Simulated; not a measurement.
# HgTe (Coloradoite): gaps at several levels of theory

Aim: the band edges of HgTe (Coloradoite) at several levels of theory, all at one geometry, and what each level costs.

Method: DFT PBEsol, scalar-relativistic, plane waves, PAW.

That is the level of the relaxation; later steps name their own.

1 further run of the same task is left out (set aside as unsound or not needed).

**What was measured.**

All values refer to zinc-blende HgTe, a semimetal with inverted band order.

Terahertz cyclotron resonance, measured in transmission at 40 K on epitaxial films between $\mathrm{Cd_{0.6}Hg_{0.4}Te}$ layers, gives masses of surface states, not of bulk band edges. For the bottom surface they are $0.043\,m_0$ in a partially relaxed 200 nm (013) film, $0.038\,m_0$ in a fully strained 80 nm (013) film and $0.030\,m_0$ in a fully strained 80 nm (001) film [1]. The top surface of the 200 nm film gives $0.031\,m_0$ [1]. Because the mass of a linearly dispersing state grows with the Fermi energy, differing carrier densities may explain part of this spread.

Magnetotransport and capacitance at 0.2 K on a 200 nm (013) film, strained to about 60% of full matching with CdTe, lead to an indirect bulk gap of about 3 meV, a rough estimate scaled from the gap of fully strained films [5]. This gap is a product of strain; unstrained cubic HgTe has none, since the $\Gamma_8$ states are degenerate at the zone centre.

Angle-resolved photoemission on a strained (001) film on CdTe places the conduction-band bottom about 50 meV below the Fermi level at room temperature, whereas at 40 K the band is not seen below that level [4]. The energy is therefore a band position relative to a temperature-dependent Fermi level, not a gap. The Hg $5d_{5/2}$ level has a total width of about 1 eV, which the source, supported by theory, takes as evidence of marked $p$–$d$ hybridization [4].

For the band edges at $\Gamma$, experimental values quoted from earlier work are $E(\Gamma_6)-E(\Gamma_8)=-0.29$ and $-0.30$ eV, and a spin-orbit splitting $E(\Gamma_8)-E(\Gamma_7)=0.91$ eV [2], [3]. This splitting is smaller than the value of roughly 1.1 eV that is common in band models. Warming raises $\Gamma_6$ relative to $\Gamma_8$, so the inversion weakens with temperature and a static calculation is best compared with low-temperature data.

Raman spectroscopy, also quoted from earlier work, puts the zone-centre transverse optical mode at $116\ \mathrm{cm^{-1}}$ [2], [3]. The quoted experimental elastic constants are $C_{11}=59.7$, $C_{12}=41.5$ and $C_{44}=22.6$ GPa [2], [3]; the first two lie above the commonly tabulated room-temperature values of roughly 54 and 37 GPa.

Thermopower measurements at 290 K on an n-type sintered polycrystal with $3.5\times10^{17}$ carriers per $\mathrm{cm^3}$ give $-136\ \mathrm{\mu V/K}$, against $-91\ \mathrm{\mu V/K}$ quoted for a p-type sample [2], [3]. Before annealing, the sintered disk had a density of $7.98\pm0.17\ \mathrm{g/cm^3}$, slightly below the fully dense value [2], [3]; it is not a precise test of the cell volume.

Sources

[1] "Cyclotron resonance induced photogalvanic effect in surface states of 200 nm thick strained HgTe films" (2019, arXiv:1902.02972)
[2] "Semi-metals as potential thermoelectric materials: case of HgTe" (2018, arXiv:1801.04324)
[3] "Semi-metals as potential thermoelectric materials" (2018, doi:10.1038/s41598-018-28043-3)
[4] "Topological band inversion in HgTe(001): surface and bulk signatures from photoemission" (2022, arXiv:2212.05425)
[5] "Topological surface states in thick partially relaxed HgTe film" (2018, arXiv:1811.03385)

The values used for the comparison:

From “Semi-metals as potential thermoelectric materials: case of HgTe”, 2018, arxiv:1801.04324, for a bulk crystal of HgTe: band gap -0.29 eV.

How close the calculation comes is told below.

### Step 1. The system as given

Symmetry: F-43m, No. 216, cubic system. Conventional cell: a = 6.509 Å, b = 6.509 Å, c = 6.509 Å, α = 90.00°, β = 90.00°, γ = 90.00°. Hg (site symmetry -43m) is surrounded by 4 Te at 2.82 Å. Around Te (site symmetry -43m) lie 4 Hg at 2.82 Å.

Structure file:

```
Hg Te
1.0
     0.00000    3.25472    3.25472
     3.25472    0.00000    3.25472
     3.25472    3.25472    0.00000
Hg Te
1 1
Direct
  0.00000 0.00000 0.00000
  0.25000 0.25000 0.25000
```

It is the result of an earlier relaxation at this level (volume 34.48 Å³/atom; gap on the mesh: none (metal)).

### Step 2. The run at PBEsol, 250 eV and coarse mesh

Input file input.yaml:

```yaml
crystal:
  lattice:
    - [0.0, 3.2547153856, 3.2547153856]
    - [3.2547153856, 0.0, 3.2547153856]
    - [3.2547153856, 3.2547153856, 0.0]
  atoms:
    - { symbol: Hg, position: [0.0, 0.0, 0.0] }
    - { symbol: Te, position: [0.25, 0.25, 0.25] }
basis:
  ecutwfc: 250
kpoints:
  mp_grid: { grid: [4, 4, 4] }
  band_path:
    path:
      - [0.0, 0.0, 0.0]
      - [-0.5, -0.5, 0.0]
      - [-0.375, -0.375, 0.25]
      - [-0.375, 0.0, 0.375]
      - [0.0, 0.0, 0.5]
      - [-0.5, -0.25, 0.25]
    npoints: 1
hamiltonian:
  xc: pbesol
scf:
  occupations: { method: gaussian, width: 0.1 }
  n_extra_bands: 4
output:
  forces: true
  stress: true
  eigenvalues: true
```

On the command line:

```bash
dft run input.yaml --threads 2 --pin off --max-ram 5120MiB --backend cpu --events-out ev --progress --plain --runs-dir out
```

Log, shortened:

```text
Warning: basis.ecutwfc = 250 eV is below the records' recommended 420 eV, and the density's cutoff is lower with it unless basis.ecutrho_ratio is high enough to keep the records' density cutoff: compare with a run at a higher cutoff
Warning: RAYON_NUM_THREADS=2 ignored (pool sized by the plan → 2); use --threads N
scf.n_extra_bands = 4 over 18 filled bands (N_el = 36.0): the run solves 22 bands
[...]
Pseudopotentials: kind: paw
Pseudopotential: Hg, paw, valence charge 20, recommended cutoff 420 eV (normal), Hg.paw
Pseudopotential: Te, paw, valence charge 16, recommended cutoff 420 eV (normal), Te.paw
Functional definition: PBEsol
[...]
Crystal: 2 atoms, lattice volume = 68.956 Å³
Basis set: ecut = 250 eV, 609 PW (Γ), exchange–correlation on 48×48×48 points (8 copies of the dense FFT grid, shifted against one another)
[...]
SCF iter   1: F=—  HF=-20567.503893 eV  |F-HF|=—  |Δ(HF+E_count)|=         —  Δρ=2.22e-2  dr2=1.58e-1  ethr=1.77e-3  ⟨swp⟩=5.5  Hψ=756  notcnv=0
[...]
SCF iter   7: F=-20567.416812 eV  HF=-20567.416812 eV  |F-HF|=5.13e-10  |Δ(HF+E_count)|=   3.03e-8  Δρ=1.32e-6  dr2=1.06e-9  ethr=1.21e-10  ⟨swp⟩=2.0  Hψ=585  notcnv=0
[...]
NSCF: frozen V_eff on 6 k-points
SCF converged after 7 iterations
Free energy (F): -20567.416812 eV
[...]
E sigma→0 (E₀):  -20567.415607 eV
Entropy (-TS):   -0.002410 eV (-1.205 meV/atom)
Fermi energy:    8.303804 eV
[...]
--- Forces (eV/Å), atoms counted from 1 ---
  atom   1  Hg     0.00000000    -0.00000000     0.00000000
  atom   2  Te    -0.00000000     0.00000000     0.00000000
[...]
--- Stress (GPa, compression-positive) ---
        1.361606      -0.000000      -0.000000
       -0.000000       1.361606       0.000000
       -0.000000       0.000000       1.361606
  P = ⅓ Tr σ = 1.3616 GPa (13.616 kbar)
--- Band table (eV; the first three rows and the last of 8) ---
[... band rows left out ...]
[...]
```

Run time: 1.4 s. Hardware: 2 threads of Intel Xeon at 2.70GHz, shared host; peak memory 0.32 GiB.

Levels at named points, in eV from the top of the last band filled by count:

| point | band 16 | band 17 | band 18 | band 19 | band 20 | band 21 |
| --- | --- | --- | --- | --- | --- | --- |
| Γ | -0.89 | 0.00 | 0.00 | 0.00 | 4.33 | 4.33 |
| X | -5.38 | -2.18 | -2.18 | 1.85 | 2.44 | 8.01 |
| U | -5.39 | -2.82 | -1.81 | 2.20 | 3.96 | 6.97 |
| K | -5.39 | -2.82 | -1.81 | 2.20 | 3.96 | 6.97 |
| L | -5.39 | -0.93 | -0.93 | 0.63 | 5.09 | 5.09 |
| W | -5.44 | -2.55 | -2.46 | 3.05 | 4.57 | 5.25 |

### Step 3. The run at LDA

input.yaml: that of step 2 with these lines changed.

```diff
@@ -9,5 +9,5 @@
 basis:
-  ecutwfc: 250
+  ecutwfc: 420
 kpoints:
-  mp_grid: { grid: [4, 4, 4] }
+  mp_grid: { grid: [12, 12, 12] }
   band_path:
@@ -22,3 +22,3 @@
 hamiltonian:
-  xc: pbesol
+  xc: lda
 scf:
```

On the command line:

```bash
dft run input.yaml --threads 2 --pin off --max-ram 5120MiB --backend cpu --events-out ev --progress --plain --runs-dir out
```

Log, shortened:

```text
Warning: RAYON_NUM_THREADS=2 ignored (pool sized by the plan → 2); use --threads N
scf.n_extra_bands = 4 over 18 filled bands (N_el = 36.0): the run solves 22 bands
[...]
[... 3 set-up lines as earlier in the session ...]
Functional definition: SPW92
[...]
Crystal: 2 atoms, lattice volume = 68.956 Å³
[...]
Entropy (-TS):   -0.000157 eV (-0.078 meV/atom)
Fermi energy:    8.126744 eV
[...]
--- Forces (eV/Å), atoms counted from 1 ---
  atom   1  Hg     0.00000000     0.00000000     0.00000000
  atom   2  Te    -0.00000000     0.00000000     0.00000000
[...]
--- Stress (GPa, compression-positive) ---
       -1.504793      -0.000000       0.000000
       -0.000000      -1.504793       0.000000
       -0.000000       0.000000      -1.504793
  P = ⅓ Tr σ = -1.5048 GPa (-15.048 kbar)
--- Band table (eV; the first three rows and the last of 72) ---
[... band rows left out ...]
[...]
```

Run time: 6.8 s. Hardware: 2 threads of Intel Xeon at 2.70GHz, shared host; peak memory 0.44 GiB.

Levels at named points, in eV from the top of the last band filled by count:

| point | band 16 | band 17 | band 18 | band 19 | band 20 | band 21 |
| --- | --- | --- | --- | --- | --- | --- |
| Γ | -0.97 | 0.00 | 0.00 | 0.00 | 4.23 | 4.23 |
| X | -5.37 | -2.20 | -2.20 | 1.83 | 2.39 | 7.92 |
| U | -5.40 | -2.84 | -1.82 | 2.15 | 3.90 | 6.89 |
| K | -5.40 | -2.84 | -1.82 | 2.15 | 3.90 | 6.89 |
| L | -5.41 | -0.95 | -0.95 | 0.57 | 5.01 | 5.01 |
| W | -5.45 | -2.59 | -2.48 | 3.00 | 4.52 | 5.16 |

(Part 1 of 3 ends here.)
